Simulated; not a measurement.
# BN: Ge on a B site, part 2 of 4

What does Ge on a B site do to the electrons of BN (P6_3mc host)? The defect is relaxed in a supercell and its densities are compared with the perfect crystal's.

DFT PBE, scalar-relativistic, plane waves, PAW.

## 4. The neutral defect

input.yaml

```yaml
crystal:
  lattice:
    - [-3.830909, 2.211777, -4.226855]
    - [3.830909, -2.211777, -4.226855]
    - [-3.830909, -6.63533, 4.226855]
  atoms:
    - { symbol: Ge, position: [0.680034514, 0.3307473077, 0.0004924283], spin: 0.2 }
    - { symbol: B, position: [0.1719404031, 0.8366083286, -0.0003279594] }
    - { symbol: B, position: [0.8377405122, -0.0069087409, 0.8299206825] }
    - { symbol: B, position: [0.3270848836, 0.5006806426, 0.8267286601] }
    - { symbol: B, position: [0.0008875258, 0.6665448841, 0.6634248915] }
    - { symbol: B, position: [0.496217417, 0.1652878193, 0.6605531898] }
    - { symbol: B, position: [0.1655690216, 0.3335269364, 0.4983375763] }
    - { symbol: B, position: [0.66692148, 0.8348346472, 0.5009920581] }
    - { symbol: B, position: [0.3369781266, 0.0028499427, 0.3359665681] }
    - { symbol: B, position: [0.83525405, 0.504435555, 0.3388701311] }
    - { symbol: B, position: [0.4998080741, 0.6737793902, 0.1727412601] }
    - { symbol: B, position: [0.0071764146, 0.1629503936, 0.1692791584] }
    - { symbol: B, position: [0.587174032, 0.9028419716, -0.0004031807] }
    - { symbol: B, position: [0.0902902954, 0.4243367645, -0.0003535357] }
    - { symbol: B, position: [0.7549478516, 0.5935031735, 0.8293719557] }
    - { symbol: B, position: [0.2421323425, 0.0800584979, 0.828143301] }
    - { symbol: B, position: [0.9144084342, 0.2511140492, 0.665291185] }
    - { symbol: B, position: [0.4154047071, 0.750757498, 0.6652749391] }
    - { symbol: B, position: [0.0825644967, 0.9180510762, 0.4987074335] }
    - { symbol: B, position: [0.5835367158, 0.4190196545, 0.5006292099] }
    - { symbol: B, position: [0.24866639, 0.5854631396, 0.3340315109] }
    - { symbol: B, position: [0.7497194828, 0.0851291261, 0.3340540705] }
    - { symbol: B, position: [0.4134275389, 0.2517595449, 0.1714018943] }
    - { symbol: B, position: [0.9251284105, 0.7637046177, 0.1698023247] }
    - { symbol: "N", position: [0.8766984689, 0.5568710885, -0.0005453965], spin: 0.2 }
    - { symbol: "N", position: [0.356832815, 0.0238460618, -0.0003077812] }
    - { symbol: "N", position: [0.0169384612, 0.1891661837, 0.8335358053] }
    - { symbol: "N", position: [0.5167946053, 0.6823528092, 0.8293175922] }
    - { symbol: "N", position: [0.1851437261, 0.8524095231, 0.6638118573] }
    - { symbol: "N", position: [0.6859118399, 0.3541482832, 0.6664261686] }
    - { symbol: "N", position: [0.3522488811, 0.5202702487, 0.4991129082] }
    - { symbol: "N", position: [0.8527841858, 0.0207793211, 0.5002061685] }
    - { symbol: "N", position: [0.5208862777, 0.1882103007, 0.3355744401] }
    - { symbol: "N", position: [0.0190121678, 0.6873474629, 0.3328614426] }
    - { symbol: "N", position: [0.6870801997, 0.8526653999, 0.1699514973] }
    - { symbol: "N", position: [0.1828039507, 0.3552762816, 0.1657768509] }
    - { symbol: "N", position: [0.7865440787, 0.0558789551, -0.0005577317], spin: 0.2 }
    - { symbol: "N", position: [0.2766811002, 0.6055356186, -0.000326546] }
    - { symbol: "N", position: [0.9436105746, 0.7695193743, 0.8272871211] }
    - { symbol: "N", position: [0.4093278346, 0.2628121783, 0.8134958116], spin: 0.2 }
    - { symbol: "N", position: [0.0987751164, 0.4373046, 0.6630515206] }
    - { symbol: "N", position: [0.6025119122, 0.9370210736, 0.6667275389] }
    - { symbol: "N", position: [0.2676755523, 0.103377747, 0.4968280788] }
    - { symbol: "N", position: [0.7706616444, 0.6062772266, 0.5026985051] }
    - { symbol: "N", position: [0.4352165525, 0.7741198169, 0.3363763742] }
    - { symbol: "N", position: [0.9352964726, 0.2699085661, 0.3326036462] }
    - { symbol: "N", position: [0.5948017735, 0.4495503205, 0.1866388], spin: 0.2 }
    - { symbol: "N", position: [0.1158118956, 0.9418514404, 0.1719912572] }
magnetization:
  spin_polarized: true
basis:
  ecutwfc: 420
  fft_grid_basis: typed
kpoints:
  mp_grid: { grid: [2, 2, 2] }
hamiltonian:
  xc: pbe
  pseudopotentials: { kind: paw }
scf:
  occupations: { method: gaussian, width: 0.05 }
output:
  forces: true
  stress: false
  eigenvalues: true
  bader: true
  write_density: true
  volumetric_format: npy
  populations: true
```

Started as:

```console
dft run input.yaml --threads 4 --pin off --max-ram 10240MiB --backend cpu --events-out ev --progress --plain --runs-dir out
```

Output:

```text
Warning: RAYON_NUM_THREADS=4 ignored (pool sized by the plan → 4); use --threads N
Engine: dft, x86_64-unknown-linux-gnu
Pseudopotentials: kind: paw
Pseudopotential: Ge, paw, valence charge 14, recommended cutoff 420 eV (normal), Ge.paw
Pseudopotential: B, paw, valence charge 3, recommended cutoff 420 eV (normal), B.paw
Pseudopotential: N, paw, valence charge 5, recommended cutoff 420 eV (normal), N.paw
Functional definition: PBE
  parameter kappa = 0.804
  parameter beta = 0.06672455060314922
  exchange = pbe_x(kappa = kappa, mu = beta*pi^2/3)
  correlation = pbe_c(beta = beta)
Crystal: 48 atoms, lattice volume = 286.517 Å³
Basis set: ecut = 420 eV, 5613 PW (Γ), exchange–correlation on 90×90×120 points (8 copies of the dense FFT grid, shifted against one another)
Bands: 150, of which v1, the nominal top of the filled ones, is band 102 counted from 1 (101 counted from 0)
Symmetry: 1 space group operations
Space group: P1 (ITA 1), of the structure as read, at distance tolerance 6.6e-5 Å
Magnetic group: BNS 1.1 (UNI 1), of the structure as read, at distance tolerance 6.6e-5 Å
k-points: 8
Non-local potential: Ge, projectors of the file, l = 0: 2, l = 1: 2, l = 2: 3, l = 3: 1
Non-local potential: B, projectors of the file, l = 0: 2, l = 1: 2, l = 2: 1
Non-local potential: N, projectors of the file, l = 0: 2, l = 1: 2, l = 2: 1
PAW form: soft (Blöchl's): semilocal exchange-correlation on the pseudo side does not see the compensation charge
PAW one-centre angular grid: Ge, 590 points (default); XC on 64 Gauss nodes
PAW one-centre angular grid: B, 110 points (default); XC on 64 Gauss nodes
PAW one-centre angular grid: N, 110 points (default); XC on 64 Gauss nodes
Initial density: superposition of atomic densities (chi_scale 0.1, normalization cell, long waves kept (reshape's long-wave potential 0.26 eV rms))
Starting moments: Σ|m| = 1 μB on 5 of 48 sites
Initial wavefunctions: pseudopotential atomic-orbital guess
Functional: x = pbe(κ = 0.804, μ = 0.2195149727645171), c = pbe(β = 0.06672455060314922)
SCF iter   1: F=—  HF=-17160.235673 eV  |F-HF|=—  |Δ(HF+E_count)|=         —  Δρ=7.57e-2 (↑7.19e-2 ↓7.57e-2)  dr2=5.11e1  dr2_m=1.41e-1  M=0.486 μB ∫|m|=0.553 μB  β_m=0.30  ethr=3.10e-3  ⟨swp⟩=6.1  Hψ=9711  notcnv=0  defer=428
preconditioner: auto → Resta (q_TF=auto, 2.576 Å⁻¹)  ε∞=3.9  [insulator: Δε(μ)=0.139 eV  Ē_g=17.899 eV  σ=0.050 eV  W_gap=0.95  n_scr=86 (ndim 8)  ℏωp=30.5 eV  f_vac=0.000  D(μ)=1.10/eV (n_scr^D=2)  ε∞_Penn≈3.9]
spin=Collinear: Resta preconditioning applied to the charge; magnetization (m = ρ↑ − ρ↓) channel mixes plain (no charge-response kernel on spin).
SCF iter   2: F=—  HF=-17149.198610 eV  |F-HF|=—  |Δ(HF+E_count)|=    1.10e1  Δρ=4.69e-2 (↑4.40e-2 ↓4.69e-2)  dr2=1.81e1  dr2_m=7.19e-2  M=0.255 μB ∫|m|=0.329 μB  β_m=0.30  ethr=3.10e-3  ⟨swp⟩=2.0  Hψ=4357  notcnv=0  defer=653
preconditioner: auto → Kerker (q_TF=auto, 2.576 Å⁻¹)  [metal: Δε(μ)=0.018 eV  Ē_g=18.488 eV  σ=0.050 eV  W_gap=0.20  n_scr=86 (ndim 8)  ℏωp=31.3 eV  f_vac=0.000  D(μ)=5.61/eV (n_scr^D=32)]
spin=Collinear: Kerker preconditioning applied to the charge; magnetization (m = ρ↑ − ρ↓) channel mixes plain (no charge-response kernel on spin).
SCF iter   3: F=—  HF=-17144.242136 eV  |F-HF|=—  |Δ(HF+E_count)|=    4.96e0  Δρ=2.11e-2 (↑2.11e-2 ↓2.11e-2)  dr2=2.96e0  dr2_m=3.94e-2  M=0.250 μB ∫|m|=0.309 μB  β_m=0.30  ethr=3.10e-3  ⟨swp⟩=3.0  Hψ=3561  notcnv=0  defer=653
SCF iter   4: F=—  HF=-17143.613749 eV  |F-HF|=—  |Δ(HF+E_count)|=   6.28e-1  Δρ=5.48e-3 (↑5.48e-3 ↓4.68e-3)  dr2=1.19e-1  dr2_m=2.00e-2  M=0.250 μB ∫|m|=0.301 μB  β_m=0.30  ethr=1.46e-3  ⟨swp⟩=3.0  Hψ=4237  notcnv=0  defer=655
SCF iter   5: F=—  HF=-17143.631814 eV  |F-HF|=—  |Δ(HF+E_count)|=   1.81e-2  Δρ=3.31e-3 (↑3.31e-3 ↓3.21e-3)  dr2=2.92e-2  dr2_m=1.05e-2  M=0.250 μB ∫|m|=0.296 μB  β_m=0.30  ethr=5.86e-5  ⟨swp⟩=2.0  Hψ=3073  notcnv=0  defer=655
SCF iter   6: F=—  HF=-17143.665756 eV  |F-HF|=—  |Δ(HF+E_count)|=   3.39e-2  Δρ=1.67e-3 (↑1.67e-3 ↓1.43e-3)  dr2=2.39e-3  dr2_m=5.59e-3  M=0.250 μB ∫|m|=0.292 μB  β_m=0.30  ethr=1.44e-5  ⟨swp⟩=2.0  Hψ=3490  notcnv=0  defer=655
SCF iter   7: F=—  HF=-17143.667384 eV  |F-HF|=—  |Δ(HF+E_count)|=   1.63e-3  Δρ=1.18e-3 (↑1.18e-3 ↓1.02e-3)  dr2=8.85e-4  dr2_m=3.00e-3  M=0.250 μB ∫|m|=0.289 μB  β_m=0.30  ethr=1.18e-6  ⟨swp⟩=2.0  Hψ=3367  notcnv=0  defer=655
Mixer restart at iter 7: flushing history
spin-set hold released at iteration 7 (site moments contracting): the magnetisation degrees of freedom join the quasi-Newton model from the next iteration; the mixer history was flushed
SCF iter   8: F=—  HF=-17143.667910 eV  |F-HF|=—  |Δ(HF+E_count)|=   5.25e-4  Δρ=8.54e-4 (↑8.54e-4 ↓7.64e-4)  dr2=5.42e-4  dr2_m=1.62e-3  M=0.250 μB ∫|m|=0.287 μB  β_m=0.65  ethr=4.36e-7  ⟨swp⟩=1.9  Hψ=2533  notcnv=0  defer=655
preconditioner: auto → Resta (q_TF=auto, 2.576 Å⁻¹)  ε∞=3.9  [insulator: Δε(μ)=0.062 eV  Ē_g=18.206 eV  σ=0.050 eV  W_gap=0.62  n_scr=86 (ndim 8)  ℏωp=31.3 eV  f_vac=0.000  D(μ)=3.79/eV (n_scr^D=14)  ε∞_Penn≈3.9]
spin=Collinear: Resta preconditioning applied to the charge; magnetization (m = ρ↑ − ρ↓) channel mixes plain (no charge-response kernel on spin).
SCF iter   9: F=—  HF=-17143.668704 eV  |F-HF|=—  |Δ(HF+E_count)|=   7.94e-4  Δρ=9.26e-5 (↑9.26e-5 ↓8.94e-5)  dr2=3.25e-5  dr2_m=1.61e-5  M=0.250 μB ∫|m|=0.282 μB  β_m=0.69  ethr=2.67e-7  ⟨swp⟩=2.1  Hψ=3376  notcnv=0  defer=655
SCF iter  10: F=—  HF=-17143.668678 eV  |F-HF|=—  |Δ(HF+E_count)|=   2.61e-5  Δρ=3.78e-5 (↑3.78e-5 ↓3.63e-5)  dr2=4.65e-6  dr2_m=2.30e-6  M=0.250 μB ∫|m|=0.282 μB  β_m=0.76  ethr=1.60e-8  ⟨swp⟩=2.0  Hψ=3949  notcnv=0  defer=655
SCF iter  11: F=—  HF=-17143.668681 eV  |F-HF|=—  |Δ(HF+E_count)|=   2.60e-6  Δρ=9.94e-6 (↑6.36e-6 ↓9.94e-6)  dr2=2.93e-7  dr2_m=9.74e-8  M=0.250 μB ∫|m|=0.281 μB  β_m=0.77  ethr=2.29e-9  ⟨swp⟩=2.0  Hψ=3372  notcnv=0  defer=655
SCF iter  12: F=—  HF=-17143.668681 eV  |F-HF|=—  |Δ(HF+E_count)|=   1.31e-7  Δρ=3.24e-6 (↑3.24e-6 ↓2.17e-6)  dr2=5.37e-8  dr2_m=3.39e-9  M=0.250 μB ∫|m|=0.281 μB  β_m=0.71  ethr=4.93e-11  ⟨swp⟩=16.7  Hψ=14591  notcnv=0
SCF iter  13: F=—  HF=-17143.668681 eV  |F-HF|=—  |Δ(HF+E_count)|=   5.13e-9  Δρ=8.61e-7 (↑8.61e-7 ↓8.51e-7)  dr2=3.85e-9  dr2_m=7.51e-10  M=0.250 μB ∫|m|=0.281 μB  β_m=0.85  ethr=2.64e-11  ⟨swp⟩=3.1  Hψ=5719  notcnv=0
SCF iter  14: F=-17143.668681 eV  HF=-17143.668681 eV  |F-HF|=2.18e-11  |Δ(HF+E_count)|=   4.06e-9  Δρ=2.43e-7 (↑2.43e-7 ↓2.15e-7)  dr2=3.33e-10  dr2_m=4.96e-11  M=0.250 μB ∫|m|=0.281 μB  ethr=1.89e-12  ⟨swp⟩=2.4  Hψ=4098  notcnv=0
SCF 1 converged in 14 iterations: F = -17143.668681 eV  dr2 = 3.33e-10
SCF converged after 14 iterations
Magnetization: 0.2500 μB (101.6250 up, 101.3750 down)
Absolute magnetization: 0.2775 μB (∫|ρ↑−ρ↓|, with the PAW one-centre terms)
Spin contamination: 0.0015 ħ² per cell (⟨S²⟩ above its minimum at these occupations)
Per-site moments (μB) at R_I (Å): [(0.025087360324950386, 0.7409326760954692), (-4.160806705954222e-5, 0.6488167526406494), (5.036711300467122e-5, 0.6337890762645232), (0.00026229036165498936, 0.636062593190825), (0.0011165894379592002, 0.6294126097264171), (0.00012487284004652677, 0.6391023557324348), (1.362150926901883e-5, 0.6451837747850953), (-4.8499579302113565e-6, 0.6452548220575042), (0.0010848572766434185, 0.6296498103806818), (0.00020023510429262512, 0.6390591865033549), (0.00024287912396790497, 0.6352216941380162), (0.00023308978142573853, 0.6343578180296623), (0.0025386315902603705, 0.6205053432485593), (-0.00024137439618871352, 0.6409440949302949), (0.0012934468296874797, 0.6280324758095556), (0.0007778345364724073, 0.6380178915811797), (3.765432251701377e-5, 0.643971654664541), (-8.210160964284874e-5, 0.6449615235655245), (0.00028667919512284906, 0.6453278093705686), (0.00019156337741916396, 0.6452913398970906), (5.1439052452725736e-5, 0.6439869950989788), (-8.122913842632393e-5, 0.6450410634761689), (0.0010223877490778733, 0.6370662948448986), (0.0012116370446716926, 0.6287474351876956), (0.02070816222590664, 0.6280324758095556), (0.002104533192628698, 0.6488167526406494), (0.0002849607142566743, 0.6459561604975408), (0.0008500087274294982, 0.6394198123602413), (0.0001386279860974808, 0.6408739838181908), (0.000779271126019373, 0.643971654664541), (0.0003348969589202002, 0.6448655351170173), (0.0003679134324458091, 0.644927212357013), (0.0001375741818909184, 0.6407510311136682), (0.0007356492561764816, 0.6439869950989788), (0.0008890932956658064, 0.6396198215087198), (0.00041022166533726673, 0.6456999101049548), (0.028465453593942494, 0.6205053432485593), (0.00020016844797762385, 0.6409440949302949), (0.0016298024036541182, 0.6294126097264171), (0.006388401391531348, 0.636062593190825), (0.0009970588318456205, 0.6387419476742788), (0.0005693719265765027, 0.6454147315606295), (0.0002800585473269416, 0.6368646933663711), (0.0003483458748854134, 0.6367183881826637), (0.001083438241969041, 0.6385583588413012), (0.0006784755378645494, 0.645580304590143), (0.008185381159059382, 0.6352216941380162), (0.0014779080503807308, 0.6296498103806818)]
Free energy (F): -17143.668681 eV
Harris-Foulkes:  -17143.668681 eV  (|F-HF|=2.18e-11)
Internal energy: -17143.664123 eV  (E = F + TS)
E sigma→0 (E₀):  -17143.666402 eV
Entropy (-TS):   -0.004558 eV (-0.095 meV/atom)
Fermi energy:    17.154318 eV
--- Per-component energies (eV) ---
  E_band       = 601.122588
  E_kinetic    = 4538.960353
  E_local      = -6587.607912  (includes V_loc(G=0)·N_el)
  E_nonlocal   = 1773.829657
  E_hartree    = 2277.191390
  E_xc         = -2292.462884
  E_vxc        = -2824.663763  (∫ρ·V_xc dr)
  E_paw        = -6899.577570  (= ΣΔE_a)
  E_vpaw       = -853.780473  (= ΣTr[D̂ρ^β])
  E_aug_tail   = 0.002699  (compensation charges beyond the density's cutoff)
  E_ewald      = -9953.999856
  E_smearing   = -0.004558  (= −TS)
  E_closure    = -0.000000  (closes the sum)
  Σ components = -17143.668681   (vs F -17143.668681, Δ=0.00e0)
--- Forces (eV/Å), atoms counted from 1 ---
  atom   1  Ge     0.02496892    -0.02008189    -0.00676242
  atom   2  B     -0.00840556     0.00555987     0.00673338
  atom   3  B     -0.00458630    -0.00172572     0.00981609
  atom   4  B     -0.01624163     0.00343580     0.00219530
  atom   5  B     -0.00575312     0.00161718    -0.00068318
  atom   6  B      0.00191725    -0.00848078     0.00895783
  atom   7  B     -0.00364793    -0.00798976     0.00711888
  atom   8  B      0.00737191     0.00349304     0.00732618
  atom   9  B     -0.00334284    -0.00080545    -0.00041691
  atom  10  B      0.00542353    -0.00329937     0.00224175
  atom  11  B     -0.00238129     0.00230672    -0.00039275
  atom  12  B      0.00261582     0.00375148     0.00366571
  atom  13  B     -0.02493840     0.01662573    -0.00379487
  atom  14  B     -0.02724914     0.01561937    -0.01695310
  atom  15  B      0.00117605    -0.02383519    -0.00237443
  atom  16  B      0.00984806    -0.01122392    -0.00816911
  atom  17  B     -0.00331874    -0.00434154     0.00825562
  atom  18  B      0.00273776     0.00432637     0.00856022
  atom  19  B      0.00482867     0.00274649     0.00659094
  atom  20  B     -0.00280441    -0.00470342     0.00763876
  atom  21  B      0.00693630     0.00387655     0.00471753
  atom  22  B     -0.00380693    -0.00074538     0.00800449
  atom  23  B      0.01112978    -0.00634750     0.00075015
  atom  24  B      0.01420315     0.00987183    -0.00500838
  atom  25  N     -0.00153964     0.00251649     0.02379313
  atom  26  N     -0.00492466    -0.00116775     0.00561382
  atom  27  N      0.00574277     0.00081492    -0.00021306
  atom  28  N      0.00047507     0.00308060     0.01002306
  atom  29  N     -0.00308874     0.00049476    -0.01226868
  atom  30  N     -0.00647992     0.00952848     0.00171634
  atom  31  N     -0.00262826     0.00057919    -0.00926379
  atom  32  N     -0.00283222     0.00078357    -0.01394980
  atom  33  N      0.00119550     0.00211419    -0.00966555
  atom  34  N     -0.00881021    -0.00234925     0.00523029
  atom  35  N     -0.00117112    -0.00086130     0.00949520
  atom  36  N     -0.00354477    -0.00092443    -0.00044816
  atom  37  N      0.02558669    -0.01560759     0.00948570
  atom  38  N      0.00174255    -0.00194962    -0.00736542
  atom  39  N      0.00171521     0.01396927    -0.01194864
  atom  40  N      0.02164885     0.01440589     0.00261379
  atom  41  N     -0.00122966    -0.00159779    -0.00722920
  atom  42  N      0.00096782    -0.00357913    -0.00984944
  atom  43  N     -0.00000538    -0.00259680    -0.00437064
  atom  44  N      0.00307453    -0.00009789    -0.00176404
  atom  45  N     -0.00104376     0.00133974    -0.00720791
  atom  46  N      0.00085605    -0.00035982    -0.00620773
  atom  47  N     -0.00178984     0.00851676    -0.00550872
  atom  48  N     -0.01059393    -0.00670830    -0.00871790
  max |Σ_I F_I| component: 1.03e-5 eV/Å
--- Band table (eV; the first three rows and the last of 16) ---
[... 4 lines left out ...]
--- Löwdin populations: 48 sites ---
  site symbol       q [e]    m [muB]
     0     Ge     12.7782     0.0957
     1      B      2.6727     0.0007
     2      B      2.7120     0.0019
     3      B      2.7013     0.0006
     4      B      2.6974     0.0023
     5      B      2.7065     0.0015
     6      B      2.6833    -0.0002
     7      B      2.6834    -0.0003
     8      B      2.6974     0.0023
     9      B      2.7076     0.0023
    10      B      2.7015     0.0005
    11      B      2.7130     0.0029
    12      B      2.7082     0.0083
    13      B      2.7022     0.0008
    14      B      2.7010     0.0055
    15      B      2.6970     0.0014
    16      B      2.6860    -0.0000
    17      B      2.6863    -0.0001
    18      B      2.6853     0.0005
    19      B      2.6852     0.0003
    20      B      2.6860     0.0000
    21      B      2.6863    -0.0001
    22      B      2.6977     0.0020
    23      B      2.7010     0.0052
    24      N      5.3884     0.0271
    25      N      5.3222     0.0040
    26      N      5.2912     0.0001
    27      N      5.2914     0.0013
    28      N      5.2873     0.0001
    29      N      5.2923     0.0014
    30      N      5.2895     0.0004
    31      N      5.2895     0.0005
    32      N      5.2873     0.0001
    33      N      5.2919     0.0013
    34      N      5.2917     0.0014
    35      N      5.2906     0.0002
    36      N      5.3965     0.0414
    37      N      5.2951     0.0002
    38      N      5.2797     0.0020
    39      N      5.3975     0.0061
    40      N      5.2875     0.0013
    41      N      5.2930     0.0006
    42      N      5.2857     0.0005
    43      N      5.2858     0.0006
    44      N      5.2874     0.0014
    45      N      5.2929     0.0007
    46      N      5.3967     0.0085
    47      N      5.2801     0.0019
  spilling = 0.004099 (of n_electrons = 203.000000)
--- Bader charges: 48 sites ---
  site symbol  charge [e]  shift [e]    m [muB]
     0     Ge      1.8575     0.0239     0.0767
     1      B      2.1462     0.0003    -0.0001
     2      B      2.1639     0.0003     0.0005
     3      B      2.1717     0.0003     0.0002
     4      B      2.1789     0.0003     0.0010
     5      B      2.1600     0.0003     0.0004
     6      B      2.1601     0.0003     0.0000
     7      B      2.1600     0.0003     0.0000
     8      B      2.1790     0.0003     0.0010
     9      B      2.1595     0.0003     0.0007
    10      B      2.1721     0.0003     0.0002
    11      B      2.1629     0.0003     0.0008
    12      B      2.1654     0.0003     0.0034
    13      B      2.1541     0.0002    -0.0001
    14      B      2.1613     0.0003     0.0021
    15      B      2.1639     0.0003     0.0008
    16      B      2.1589     0.0003     0.0000
    17      B      2.1610     0.0003    -0.0001
    18      B      2.1580     0.0003     0.0002
    19      B      2.1581     0.0003     0.0002
    20      B      2.1588     0.0003     0.0000
    21      B      2.1610     0.0003    -0.0001
    22      B      2.1638     0.0003     0.0010
    23      B      2.1609     0.0003     0.0019
    24      N     -2.0428     0.0059     0.0363
    25      N     -2.1487     0.0001     0.0032
    26      N     -2.1684     0.0002     0.0034
    27      N     -2.1792     0.0003     0.0047
    28      N     -2.1743     0.0003     0.0008
    29      N     -2.1666     0.0002     0.0027
    30      N     -2.1677     0.0003     0.0002
    31      N     -2.1677     0.0003     0.0002
    32      N     -2.1745     0.0003     0.0008
    33      N     -2.1669     0.0002     0.0033
    34      N     -2.1786     0.0003     0.0046
    35      N     -2.1697     0.0002     0.0046
    36      N     -2.0506     0.0050     0.0503
    37      N     -2.1662     0.0002    -0.0001
    38      N     -2.1864     0.0004     0.0058
    39      N     -2.0319     0.0059     0.0103
    40      N     -2.1724     0.0003     0.0014
    41      N     -2.1697     0.0002     0.0020
    42      N     -2.1760     0.0003     0.0006
    43      N     -2.1760     0.0003     0.0007
    44      N     -2.1724     0.0003     0.0016
    45      N     -2.1706     0.0002     0.0028
    46      N     -2.0333     0.0059     0.0134
    47      N     -2.1860     0.0004     0.0056
  estimated error of the sums over rays = 5.4e-4 e
```

It took 3.1 min on 4 threads of Intel Xeon Platinum 8488C (Sapphire Rapids), shared host; peak memory 1.6 GiB.

Density of the defect cell less that of the perfect one in a lattice plane of the grid's cell (edges 6.12 and 6.12 Å, at 0.000 of the third edge), which holds Ge and B and N.

Values in e/Å³, 12 rows by 12 columns:
```
-0.02 -0.01 -0.01 -0.03 -0.09 -0.05 -0.02  0.03  0.23  0.46  0.33  0.07
-0.04 -0.03  0.00 -0.01  0.01  0.00  0.03 -0.01  0.05  0.07  0.06  0.01
 0.00 -0.04 -0.04  0.03  0.05  0.02  0.02  0.03  0.02  0.02  0.07  0.06
 0.18 -0.01 -0.12 -0.02  0.20  0.05  0.01  0.01  0.00  0.03  0.46  0.67
 0.46  0.04 -0.15 -0.01  0.16  0.06  0.00  0.01 -0.02 -0.12  0.41  1.39
 0.21  0.03  0.00 -0.02  0.03  0.01 -0.03  0.08 -0.09 -0.62 -0.79 -0.18
-0.13  0.01 -0.01  0.02  0.01  0.00  0.06  0.41  3.93  0.60 -0.76 -0.44
-0.06 -0.01 -0.01  0.00  0.00 -0.02 -0.04  2.38 40.72  6.48  0.16 -0.03
-0.02 -0.02 -0.01  0.00  0.00 -0.01  0.07  0.63  3.18  0.48 -0.12 -0.01
 0.00  0.00  0.00  0.00  0.02  0.05  0.01 -0.01 -0.49 -1.67 -0.84 -0.09
 0.02  0.01  0.00 -0.02  0.03  0.16  0.03 -0.08 -0.53 -0.23  0.38  0.23
 0.02  0.00  0.00 -0.09 -0.03  0.00 -0.06 -0.06  0.19  1.72  1.74  0.32
```
Columns run along the first of these edges and rows up along the second, over one cell in 12 and 12 even steps from the bottom left corner. Atoms in the plane (fractional): Ge at (0.68, 0.33), B at (0.17, 0.84), B at (0.59, 0.90), B at (0.09, 0.42), N at (0.88, 0.56), N at (0.36, 0.02), N at (0.79, 0.06), N at (0.28, 0.61).

(Part 2 of 4 ends here.)
